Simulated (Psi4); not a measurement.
# CAM-B3LYP/def2-SVP (core potential) run of HI (hydrogen iodide)

Aim: the energy of HI (hydrogen iodide). 

Program for the calculation: Psi4 1.11.

18 further runs of the same task are left out: 3 that didn't finish, 15 set aside as unsound or not needed.

### Step 1. The molecule

HI has 2 atoms, charge 0, and is taken as a singlet. As SMILES, `I`. Geometry: relaxed at PBE0-D4/def2-TZVP.

Bond lengths: I1–H2 1.610 Å.

### Step 2. The energy at CAM-B3LYP/def2-SVP (core potential)

Contents of hi.dat:

```
memory 1600 mb

molecule {
  I     -1.29238370     0.46449468    -0.65422318
  H      1.29238370    -0.46449468     0.65422318
  units au
  symmetry c1
}

set globals {
  basis def2-SVP
  puream true
  e_convergence 1e-09
  d_convergence 1e-08
  scf_type pk
  dft_radial_points 99
  dft_spherical_points 590
}

energy('cam-b3lyp')
print_variables()
```

On the command line:

```bash
$ psi4 -n 1 hi.dat hi.out
```

**Question.** What will come out? Wanted: total energy; dipole moment; HOMO energy; LUMO energy; HOMO–LUMO gap.

Computed results:

At CAM-B3LYP/def2-SVP (core potential):

| quantity | value |
| --- | --- |
| total energy | -298.29735 Eh |
| dipole moment | 0.63 D |
| HOMO energy | -9.07 eV |
| LUMO energy | 0.46 eV |
| HOMO–LUMO gap | 9.53 eV |

**Reading.** Experiment gives 0.45 D for the dipole moment (NIST CCCBDB), so the computed value is 0.18 D (40 %) too high.

**Sources of the measured values.**

From NIST CCCBDB, for the gas: dipole moment 0.45 D.

Timing: the Psi4 run behind this (2 atoms in its input) needed 2.2 s on one thread of Intel Xeon 6975P-C (Granite Rapids). The host was shared, so the time is rough.
